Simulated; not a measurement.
# WHO+ (quintet): the correlation ladder, def2-SVP

How much of the correlation energy of WHO+ (quintet) does each wave-function method recover here?

The runs use an electronic-structure code, Gaussian basis; def2-SVP, core rule «outside noble gas», up to 5 orbitals frozen.

To be run: UHF; CCSD(T) on ROHF; CCSD(T) on UHF; CISD as a restricted active space (open shells left free, so some higher excitations enter); CCSDT(Q) on ROHF; CCSDT(Q) on UHF; CASSCF and MRCISD+Q, 12 electrons in 11 orbitals; CASSCF and NEVPT2, 12 electrons in 11 orbitals.

22 further runs of the same task are left out: 4 for a known fault of the program, 6 that didn't finish, 12 set aside as unsound or not needed. Runs told in other sessions of the task aren't counted.

## 1. What is computed

The geometry is a PBE0/def2-TZVP stationary point (not a proven minimum) of the parent state, kept for this charge and spin. No spin-orbit coupling is included. Elements past krypton take def2 core potentials.

3 atoms, charge 1, spin multiplicity 5.

Atoms are counted from 1 here; the program's logs count them from 0.

Bond lengths: W1–O2 1.921 Å, O2–H3 0.962 Å. Angles: W1–O2–H3 119.2°.

In the tables R marks a restricted open-shell determinant and U an unrestricted one; 'valence' is the active space of 12 electrons in 11 orbitals; energies count from the table's Hartree-Fock row.

## 2. UHF

File in.yaml:

```yaml
crystal:
  periodic: [false, false, false]
  atoms:
    - {symbol: W, position_ang: [0.000000, 0.005553, 0.165001]}
    - {symbol: O, position_ang: [0.000000, -0.108057, -1.752846]}
    - {symbol: H, position_ang: [0.000000, 0.702391, -2.271247]}
basis:
  gaussian: {orbitals: def2-SVP}
total_charge: 1
magnetization: {spin_polarized: true, initial_magnetization: 4}
hamiltonian: {xc: hf}
output: {orbitals: {seedname: orbitals}}
```

Command:

```bash
> dft run in.yaml --threads 1 --pin off --events-out ev --progress --plain --max-ram 2393MiB
```

Output:

```text
Functional definition: HF
  name "HF"
  cite "Fock, Z. Phys. 61, 126 (1930) doi:10.1007/BF01340294"
  parent pbe
  exchange = exact_x
  correlation = 0
498 factors; integrals over basis functions are off by at most 7.7e-4 eV
mean field evaluation 1: about -3841.4670 eV, gradient 4.6e1 eV
mean field evaluation 2: about -3841.4729 eV, gradient 4.6e1 eV
mean field evaluation 4: about -3850.0947 eV, gradient 5.0e0 eV
mean field evaluation 8: about -3850.4934 eV, gradient 4.0e-1 eV
mean field evaluation 16: about -3850.5130 eV, gradient 2.2e-5 eV
mean field evaluation 32: about -3850.4122 eV, gradient 3.7e-1 eV
mean field evaluation 64: about -3850.3930 eV, gradient 6.8e-1 eV
mean field evaluation 96: about -3850.4932 eV, gradient 8.8e-1 eV
mean field evaluation 128: about -3845.4730 eV, gradient 5.6e0 eV
mean field evaluation 160: about -3845.7579 eV, gradient 2.4e0 eV
mean field evaluation 192: about -3846.3848 eV, gradient 1.2e1 eV
mean field evaluation 224: about -3850.5130 eV, gradient 6.5e-4 eV
mean field evaluation 256: about -3838.4465 eV, gradient 1.1e1 eV
mean field -3850.51298203 eV, -141.5037421181 hartree, gradient 2.2e-5 eV, S^2 6.046305; 4 other end points of the search recorded, 0 dependent functions left out
reference -3850.51298203 eV, -141.5037421181 hartree; 13, 9 occupied and 38, 42 virtual orbitals, 498 factors
Total energy: -3850.51298203 eV, -141.5037421181 hartree
```

It took 1.6 s on 1 thread of Arm Neoverse V2, shared host.

From the report: ⟨S²⟩ of the determinant 6.046 (pure quintet: 6.00).

## 3. CCSD(T) on ROHF

Edit in.yaml of step 2 so:

```diff
@@ -9,4 +9,3 @@
 total_charge: 1
-magnetization: {spin_polarized: true, initial_magnetization: 4}
-hamiltonian: {xc: hf}
-output: {orbitals: {seedname: orbitals}}
+magnetization: {spin_polarized: false, initial_magnetization: 4}
+correlation: {method: ccsd_t, electrons: outside_noble_gas}
```

The command is unchanged.

Output, shortened:

```text
Functional definition: HF
  name "HF"
  cite "Fock, Z. Phys. 61, 126 (1930) doi:10.1007/BF01340294"
  parent pbe
[...]
498 factors; integrals over basis functions are off by at most 7.7e-4 eV
[...]
mean field -3850.31591502 eV, -141.4965000393 hartree, gradient 7.3e-6 eV, S^2 6.000000; 17 other end points of the search recorded, 0 dependent functions left out
[...]
determinant -3850.31591502 eV, -141.4965000393 hartree, with singles and doubles -3857.76925486 eV, -141.7704052263 hartree
determinant -3849.92805143 eV, -141.4822463150 hartree, with singles and doubles -3857.22488212 eV, -141.7503998971 hartree
determinant -3849.45139350 eV, -141.4647294593 hartree, with singles and doubles -3856.62405149 eV, -141.7283197786 hartree
determinant -3849.40016460 eV, -141.4628468317 hartree, with singles and doubles -3856.61237701 eV, -141.7278907493 hartree
[...]
determinant -3848.03503628 eV, -141.4126792916 hartree, with singles and doubles -3855.35225285 eV, -141.6815820406 hartree
determinant -3847.09728788 eV, -141.3782176734 hartree, with singles and doubles -3854.43860014 eV, -141.6480059227 hartree
determinant -3850.31591502 eV, -141.4965000393 hartree, with singles and doubles -3857.77782981 eV, -141.7707203498 hartree
determinant -3849.92805143 eV, -141.4822463150 hartree, with singles and doubles -3857.23120854 eV, -141.7506323885 hartree
5 core orbitals not correlated: weight in the atoms' cores, before any rotation towards them, 0.992 or more for the frozen orbitals, at most 0.006 for the correlated occupied ones
reference -3850.31591502 eV, -141.4965000393 hartree; 8, 4 occupied and 38, 42 virtual orbitals, 498 factors
second order -7.17514504 eV of doubles, -0.02623035 eV of singles
cycle   1  -7.46191342 eV  change    1.4e-6 eV  update   4.0e-6
perturbative correction -0.29149242 eV, -0.0107121489 hartree
Total energy: -3858.06932087 eV, -141.7814324486 hartree
```

Wall time 13 s (1 thread of Arm Neoverse V2, shared host).

From the report: correlation -7.7534 eV; T1 0.044; largest double amplitude 0.04.

## 4. CCSD(T) on UHF

Edit in.yaml of step 3 so:

```diff
@@ -9,3 +9,3 @@
 total_charge: 1
-magnetization: {spin_polarized: false, initial_magnetization: 4}
+magnetization: {spin_polarized: true, initial_magnetization: 4}
 correlation: {method: ccsd_t, electrons: outside_noble_gas}
```

Launched as before.

Output, shortened:

```text
Functional definition: HF
  name "HF"
  cite "Fock, Z. Phys. 61, 126 (1930) doi:10.1007/BF01340294"
  parent pbe
[...]
498 factors; integrals over basis functions are off by at most 7.7e-4 eV
[...]
mean field -3850.51298203 eV, -141.5037421181 hartree, gradient 2.3e-6 eV, S^2 6.046305; 20 other end points of the search recorded, 0 dependent functions left out
determinant -3850.51298203 eV, -141.5037421181 hartree, with singles and doubles -3857.86932500 eV, -141.7740827360 hartree
determinant -3850.10497006 eV, -141.4887479548 hartree, with singles and doubles -3857.32070657 eV, -141.7539213805 hartree
determinant -3849.62231955 eV, -141.4710108759 hartree, with singles and doubles -3856.73947232 eV, -141.7325614157 hartree
determinant -3849.57873644 eV, -141.4694092258 hartree, with singles and doubles -3856.71134366 eV, -141.7315277068 hartree
[...]
determinant -3847.33069272 eV, -141.3867951432 hartree, with singles and doubles -3854.53081385 eV, -141.6513947142 hartree
determinant -3847.12886441 eV, -141.3793780894 hartree, with singles and doubles -3854.38942729 eV, -141.6461988539 hartree
determinant -3850.51298203 eV, -141.5037421181 hartree, with singles and doubles -3857.87417603 eV, -141.7742610081 hartree
determinant -3850.10497006 eV, -141.4887479548 hartree, with singles and doubles -3857.32573026 eV, -141.7541059977 hartree
5 core orbitals not correlated: weight in the atoms' cores, before any rotation towards them, 0.991 or more for the frozen orbitals, at most 0.007 for the correlated occupied ones
reference -3850.51298203 eV, -141.5037421181 hartree; 8, 4 occupied and 38, 42 virtual orbitals, 498 factors
second order -7.15699312 eV of doubles, -0.00000000 eV of singles
cycle   1  -7.36119280 eV  change    1.2e-6 eV  update   4.8e-6
perturbative correction -0.28554041 eV, -0.0104934166 hartree
Total energy: -3858.15971524 eV, -141.7847543806 hartree
```

Wall time 14 s (1 thread of Arm Neoverse V2, shared host).

From the report: ⟨S²⟩ of the determinant 6.046 (pure quintet: 6.00); correlation -7.6467 eV; T1 0.034; largest double amplitude 0.04.

## 5. CISD as a restricted active space (open shells left free, so some higher excitations enter)

Edit in.yaml of step 4 so:

```diff
@@ -9,3 +9,3 @@
 total_charge: 1
-magnetization: {spin_polarized: true, initial_magnetization: 4}
-correlation: {method: ccsd_t, electrons: outside_noble_gas}
+magnetization: {spin_polarized: false, initial_magnetization: 4}
+correlation: {active_space: {ras: {orbitals: [4, 4, 38], electrons: 12, max_holes: 2, max_particles: 2}, fixed_orbitals: true}}
```

The command is unchanged.

Output:

```text
Functional definition: HF
  name "HF"
  cite "Fock, Z. Phys. 61, 126 (1930) doi:10.1007/BF01340294"
  parent pbe
  exchange = exact_x
  correlation = 0
498 factors; integrals over basis functions are off by at most 7.7e-4 eV
mean field evaluation 1: about -3841.0444 eV, gradient 6.5e1 eV
mean field evaluation 2: about -3841.0497 eV, gradient 6.5e1 eV
mean field evaluation 4: about -3848.6419 eV, gradient 2.3e1 eV
mean field evaluation 8: about -3850.3141 eV, gradient 4.9e-1 eV
mean field evaluation 16: about -3848.1933 eV, gradient 1.1e1 eV
mean field evaluation 32: about -3849.9255 eV, gradient 1.2e-1 eV
mean field evaluation 64: about -3850.3044 eV, gradient 1.4e0 eV
mean field evaluation 96: about -3849.9281 eV, gradient 1.8e-4 eV
mean field evaluation 128: about -3844.3545 eV, gradient 1.0e0 eV
mean field -3850.31591502 eV, -141.4965000393 hartree, gradient 7.3e-6 eV, S^2 6.000000; 11 other end points of the search recorded, 0 dependent functions left out
reference -3850.31591502 eV, -141.4965000393 hartree; 13, 9 occupied and 38, 42 virtual orbitals, 498 factors
state -3857.25433821 eV, -141.7514823882 hartree
Total energy: -3857.25433821 eV, -141.7514823882 hartree
```

Wall time 22 s (1 thread of Arm Neoverse V2, shared host).

From the report: 311,628 determinants.

## 6. CCSDT(Q) on ROHF

Edit in.yaml of step 5 so:

```diff
@@ -10,2 +10,2 @@
 magnetization: {spin_polarized: false, initial_magnetization: 4}
-correlation: {active_space: {ras: {orbitals: [4, 4, 38], electrons: 12, max_holes: 2, max_particles: 2}, fixed_orbitals: true}}
+correlation: {method: ccsdt_q, electrons: outside_noble_gas}
```

Same command.

Output, shortened:

```text
Functional definition: HF
  name "HF"
  cite "Fock, Z. Phys. 61, 126 (1930) doi:10.1007/BF01340294"
  parent pbe
[...]
923 factors; integrals over basis functions are off by at most 1.3e-7 eV
[...]
mean field -3850.31599645 eV, -141.4965030318 hartree, gradient 6.6e-6 eV, S^2 6.000000; 17 other end points of the search recorded, 0 dependent functions left out
[...]
determinant -3850.31599645 eV, -141.4965030318 hartree, with singles and doubles -3857.76932579 eV, -141.7704078329 hartree
determinant -3849.92813550 eV, -141.4822494047 hartree, with singles and doubles -3857.22495707 eV, -141.7504026515 hartree
determinant -3849.45148015 eV, -141.4647326435 hartree, with singles and doubles -3856.62412343 eV, -141.7283224223 hartree
determinant -3849.40024739 eV, -141.4628498745 hartree, with singles and doubles -3856.61245040 eV, -141.7278934462 hartree
[...]
determinant -3847.09738497 eV, -141.3782212414 hartree, with singles and doubles -3854.43868865 eV, -141.6480091755 hartree
determinant -3850.31599645 eV, -141.4965030318 hartree, with singles and doubles -3857.77790076 eV, -141.7707229572 hartree
determinant -3849.92813550 eV, -141.4822494047 hartree, with singles and doubles -3857.23128334 eV, -141.7506351375 hartree
5 core orbitals not correlated: weight in the atoms' cores, before any rotation towards them, 0.992 or more for the frozen orbitals, at most 0.006 for the correlated occupied ones
reference -3850.31599645 eV, -141.4965030318 hartree; 8, 4 occupied and 38, 42 virtual orbitals, 923 factors
second order -7.17516099 eV of doubles, -0.02622980 eV of singles
cycle   1  -6.98921605 eV  change    2.1e-1 eV  update   1.5e-1
[...]
cycle  28  -7.77554757 eV  change    1.0e-6 eV  update   1.4e-6
perturbative correction -0.01265652 eV, -0.0004651184 hartree
Total energy: -3858.10420054 eV, -141.7827142528 hartree
```

It took 79 s on 1 thread of Arm Neoverse V2, shared host; peak memory 0.7 GiB.

From the report: correlation -7.7882 eV; T1 0.045; largest double amplitude 0.06.

## 7. CCSDT(Q) on UHF

Edit in.yaml of step 6 so:

```diff
@@ -9,3 +9,3 @@
 total_charge: 1
-magnetization: {spin_polarized: false, initial_magnetization: 4}
+magnetization: {spin_polarized: true, initial_magnetization: 4}
 correlation: {method: ccsdt_q, electrons: outside_noble_gas}
```

The command is unchanged.

Output, shortened:

```text
Functional definition: HF
  name "HF"
  cite "Fock, Z. Phys. 61, 126 (1930) doi:10.1007/BF01340294"
  parent pbe
[...]
923 factors; integrals over basis functions are off by at most 1.3e-7 eV
[...]
mean field -3850.51306156 eV, -141.5037450410 hartree, gradient 2.4e-6 eV, S^2 6.046305; 20 other end points of the search recorded, 0 dependent functions left out
determinant -3850.51306156 eV, -141.5037450410 hartree, with singles and doubles -3857.86939577 eV, -141.7740853368 hartree
determinant -3850.10505239 eV, -141.4887509805 hartree, with singles and doubles -3857.32078171 eV, -141.7539241419 hartree
determinant -3849.62240322 eV, -141.4710139507 hartree, with singles and doubles -3856.73954550 eV, -141.7325641052 hartree
determinant -3849.57881724 eV, -141.4694121953 hartree, with singles and doubles -3856.71141715 eV, -141.7315304075 hartree
[...]
determinant -3847.12895470 eV, -141.3793814074 hartree, with singles and doubles -3854.38949829 eV, -141.6462014632 hartree
determinant -3850.51306156 eV, -141.5037450410 hartree, with singles and doubles -3857.87424698 eV, -141.7742636153 hartree
determinant -3850.10505239 eV, -141.4887509805 hartree, with singles and doubles -3857.32580539 eV, -141.7541087589 hartree
5 core orbitals not correlated: weight in the atoms' cores, before any rotation towards them, 0.991 or more for the frozen orbitals, at most 0.007 for the correlated occupied ones
reference -3850.51306156 eV, -141.5037450410 hartree; 8, 4 occupied and 38, 42 virtual orbitals, 923 factors
second order -7.15700792 eV of doubles, -0.00000000 eV of singles
cycle   1  -6.93778333 eV  change    2.2e-1 eV  update   1.4e-1
[...]
cycle  28  -7.67110929 eV  change    6.7e-7 eV  update   1.2e-6
perturbative correction -0.03824844 eV, -0.0014056041 hartree
Total energy: -3858.22241929 eV, -141.7870587120 hartree
```

Run time: 74 s. Hardware: 1 thread of Arm Neoverse V2, shared host; peak memory 0.56 GiB.

From the report: ⟨S²⟩ of the determinant 6.046 (pure quintet: 6.00); correlation -7.7094 eV; T1 0.035; largest double amplitude 0.06.

## 8. CASSCF and MRCISD+Q, 12 electrons in 11 orbitals

Edit in.yaml of step 7 so:

```diff
@@ -9,3 +9,3 @@
 total_charge: 1
-magnetization: {spin_polarized: true, initial_magnetization: 4}
-correlation: {method: ccsdt_q, electrons: outside_noble_gas}
+magnetization: {spin_polarized: false, initial_magnetization: 4}
+correlation: {method: fic_mrcisd_q, electrons: outside_noble_gas, active_space: {window: {electrons: 12, orbitals: 11}, shells: [{species: H, l: s, shell: 1}, {species: O, l: s, shell: 2}, {species: O, l: p, shell: 2}, {species: W, l: s, shell: 6}, {species: W, l: d, shell: 5}]}}
```

The command is unchanged.

Output, shortened:

```text
Functional definition: HF
  name "HF"
  cite "Fock, Z. Phys. 61, 126 (1930) doi:10.1007/BF01340294"
  parent pbe
[...]
923 factors; integrals over basis functions are off by at most 1.3e-7 eV
[...]
mean field -3850.31599645 eV, -141.4965030318 hartree, gradient 6.6e-6 eV, S^2 6.000000; 11 other end points of the search recorded, 0 dependent functions left out
reference -3850.31599645 eV, -141.4965030318 hartree; 13, 9 occupied and 38, 42 virtual orbitals, 923 factors
state -3853.26381777 eV, -141.6048334672 hartree
contracted CI cycle   1: correlation 0.00000000 eV, 0.0000000000 hartree, residual 2.25e1 eV
contracted CI cycle   2: correlation -4.32504954 eV, -0.1589426390 hartree, residual 4.13e0 eV
contracted CI cycle   3: correlation -4.49669362 eV, -0.1652504425 hartree, residual 1.01e0 eV
contracted CI cycle   4: correlation -4.50989719 eV, -0.1657356650 hartree, residual 3.49e-1 eV
contracted CI cycle   5: correlation -4.51137343 eV, -0.1657899155 hartree, residual 1.20e-1 eV
contracted CI cycle   6: correlation -4.51155908 eV, -0.1657967383 hartree, residual 5.20e-2 eV
contracted CI cycle   7: correlation -4.51159845 eV, -0.1657981851 hartree, residual 2.38e-2 eV
contracted CI cycle   8: correlation -4.51160721 eV, -0.1657985070 hartree, residual 9.84e-3 eV
contracted CI cycle   9: correlation -4.51160855 eV, -0.1657985562 hartree, residual 3.94e-3 eV
contracted CI cycle  10: correlation -4.51160874 eV, -0.1657985630 hartree, residual 1.43e-3 eV
state -3853.26381777 eV, -141.6048334672 hartree; corrected -3858.02162688 eV, -141.7796797268 hartree
Total energy: -3858.02162688 eV, -141.7796797268 hartree
Checks for a lower state left out: starts, orbital_swaps
```

It took 17 s on 1 thread of Arm Neoverse V2, shared host; peak memory 0.96 GiB.

From the report: 27,280 determinants; active occupations 2.00, 1.98, 1.97, 1.96, 1.00, 1.00, 1.00, 1.00, 0.04, 0.03, 0.02.

## 9. CASSCF and NEVPT2, 12 electrons in 11 orbitals

File in.yaml:

```yaml
crystal:
  periodic: [false, false, false]
  atoms:
    - {symbol: W, position_ang: [0.000000, 0.005553, 0.165001]}
    - {symbol: O, position_ang: [0.000000, -0.108057, -1.752846]}
    - {symbol: H, position_ang: [0.000000, 0.702391, -2.271247]}
basis:
  gaussian: {orbitals: def2-SVP}
total_charge: 1
magnetization: {spin_polarized: false, initial_magnetization: 4}
correlation: {method: sc_nevpt2, electrons: outside_noble_gas, active_space: {window: {electrons: 12, orbitals: 11}, shells: [{species: H, l: s, shell: 1}, {species: O, l: s, shell: 2}, {species: O, l: p, shell: 2}, {species: W, l: s, shell: 6}, {species: W, l: d, shell: 5}]}}
```

Launched as before.

Output, shortened:

```text
Functional definition: HF
  name "HF"
  cite "Fock, Z. Phys. 61, 126 (1930) doi:10.1007/BF01340294"
  parent pbe
[...]
923 factors; integrals over basis functions are off by at most 1.3e-7 eV
[...]
mean field -3850.31599645 eV, -141.4965030318 hartree, gradient 6.6e-6 eV, S^2 6.000000; 11 other end points of the search recorded, 0 dependent functions left out
reference -3850.31599645 eV, -141.4965030318 hartree; 13, 9 occupied and 38, 42 virtual orbitals, 923 factors
state -3853.26381777 eV, -141.6048334672 hartree
state -3853.26381777 eV, -141.6048334672 hartree; corrected -3857.02902872 eV, -141.7432024171 hartree
Total energy: -3857.02902872 eV, -141.7432024171 hartree
Checks for a lower state left out: starts, orbital_swaps
```

Wall time 9 s (1 thread of Arm Neoverse V2, shared host).

From the report: 27,280 determinants; active occupations 2.00, 1.98, 1.97, 1.96, 1.00, 1.00, 1.00, 1.00, 0.04, 0.03, 0.02.

## 10. Natural occupations

Natural occupations of the CASSCF valence state about the gap (report; correlated orbitals 2 to 11): 1.976, 1.966, 1.960, 1.002, 1.000, 1.000, 1.000, 0.040, 0.034, 0.024. The count of effectively unpaired electrons, Σ n²(2 − n)², is 4.03; a single determinant of this spin has 4.

## 11. Misses and costs

No level here is safe as a reference; RCCSDT(Q) serves as a yardstick only. Rows without a time are mean-field rows or come out of runs for another level: lower rungs of the coupled-cluster runs, CASSCF and MRCISD of the multireference runs, or the Hartree-Fock search.

Differences are taken before rounding.

| method | energy from the lowest ROHF (kJ/mol) | from RCCSDT(Q) (kJ/mol) | time |
| --- | --- | --- | --- |
| ROHF | 0.0 | +751.5 |  |
| UHF | -19.0 | +732.4 |  |
| RMP2 | -694.8 | +56.6 |  |
| UMP2 | -709.6 | +41.9 |  |
| RCCSD | -720.0 | +31.5 |  |
| UCCSD | -729.3 | +22.2 |  |
| RCCSD(T) | -748.1 | +3.4 | 13 s |
| UCCSD(T) | -756.8 | -5.4 | 14 s |
| RCCSDT | -750.2 | +1.2 |  |
| UCCSDT | -759.2 | -7.7 |  |
| RCCSDT(Q) | -751.5 | 0 | 79 s |
| UCCSDT(Q) | -762.9 | -11.4 | 74 s |
| CASSCF valence | -284.4 | +467.0 |  |
| NEVPT2 valence | -647.7 | +103.7 | 9 s |
| MRCISD valence | -719.7 | +31.7 |  |
| MRCISD+Q valence | -743.5 | +8.0 | 17 s |

Among the levels timed on like hardware and quicker than the yardstick, those that no quicker one beats, quickest first: NEVPT2 valence (9 s, +103.7 kJ/mol); RCCSD(T) (13 s, +3.4 kJ/mol).

Not comparable, so not listed: CISD as a restricted active space (open shells left free, so some higher excitations enter) (they don't share determinant, frozen orbitals or solution with the rows shown, or repeat one).

## 12. Results

```
                       quantity          value
  RCCSDT(Q) from the ROHF energy     -7.7883 eV
            RMP2 from RCCSDT(Q)   +56.6 kJ/mol
            UMP2 from RCCSDT(Q)   +41.9 kJ/mol
           RCCSD from RCCSDT(Q)   +31.5 kJ/mol
        RCCSD(T) from RCCSDT(Q)    +3.4 kJ/mol
        UCCSD(T) from RCCSDT(Q)    -5.4 kJ/mol
       UCCSDT(Q) from RCCSDT(Q)   -11.4 kJ/mol
  NEVPT2 valence from RCCSDT(Q)  +103.7 kJ/mol
MRCISD+Q valence from RCCSDT(Q)    +8.0 kJ/mol
                  T1 diagnostic          0.044
 effectively unpaired electrons           4.03
```

RCCSD(T) lands +3.4 kJ/mol from the yardstick (0.4 % of the correlation energy). CCSD(T) misses by +3.4 kJ/mol on the restricted determinant and by -5.4 kJ/mol on the unrestricted one; the two need not hold the same state or core. The occupations are near whole numbers, but T1 = 0.044 shows that the orbitals relax strongly.
